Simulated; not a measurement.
**K in [Ar] 4s1: an all-electron calculation**

Aim: the levels, the sizes of the orbitals and the parts of the energy of neutral potassium.

Program: a radial shooting solver on a logarithmic mesh, Libxc functionals. Level of theory: Dirac Kohn-Sham, LDA (Slater exchange, Perdew-Wang correlation), spin-unpolarised, spherical densities, finite nucleus. These are calculated values, not measurements, unless marked.

## 1. The system

- element: potassium (Z = 19)
- charge: 0
- electrons: 19
- configuration: [Ar] 4s1
- nuclear rms radius: 3.4349 fm

Outer shells as boxes (Hund's rule):

K
```
[Ar] core
4s [↑ ]
```

## 2. Self-consistent calculation

Settings of this run:

```text
Z 19
configuration [Ar] 4s1 3d0 4p0 5s0 4f0
relativity Dirac
functional lda,pw
spin unpolarised
j_filling energy
nucleus finite rms 3.4349 fm
c 137.035999084
```

Run with:

```
$ python run_ks.py task.json out
```

This one command runs every case of the session in turn.

Q: Predict the outcome of this run.

The runs gave:

```
                        quantity                   value
                    total energy      -600.56100 hartree
exchange-correlation share of it                  5.29 %
                            −T/E                  1.0062
          highest occupied level        4s1/2, -2.428 eV
    most extended occupied level  4s1/2, <r> = 4.90 bohr
 radius at density 0.001 e/bohr³               4.41 bohr
    maxima of the radial density                       3
         ionisation energy, NIST         4.341 (exp.) eV
```

**Reading.** The radial density shows 3 maxima for 4 occupied principal shells; where shells overlap, one shows as a shoulder or not at all. −T/E is 1.006: with relativity the kinetic term as defined here no longer equals −E. Minus the highest eigenvalue, 2.428 eV, is 56 % of the tabulated ionisation energy (4.341 eV); the potential of a semilocal functional falls off too fast, so its top eigenvalue is too shallow. Spin polarisation and multiplet splitting are left out.

**Sources of the measured values.**

NIST reports: ionisation energy of K 4.34066 eV.

Cost: the run behind this needed 0.13 s on one thread (processor not recorded).
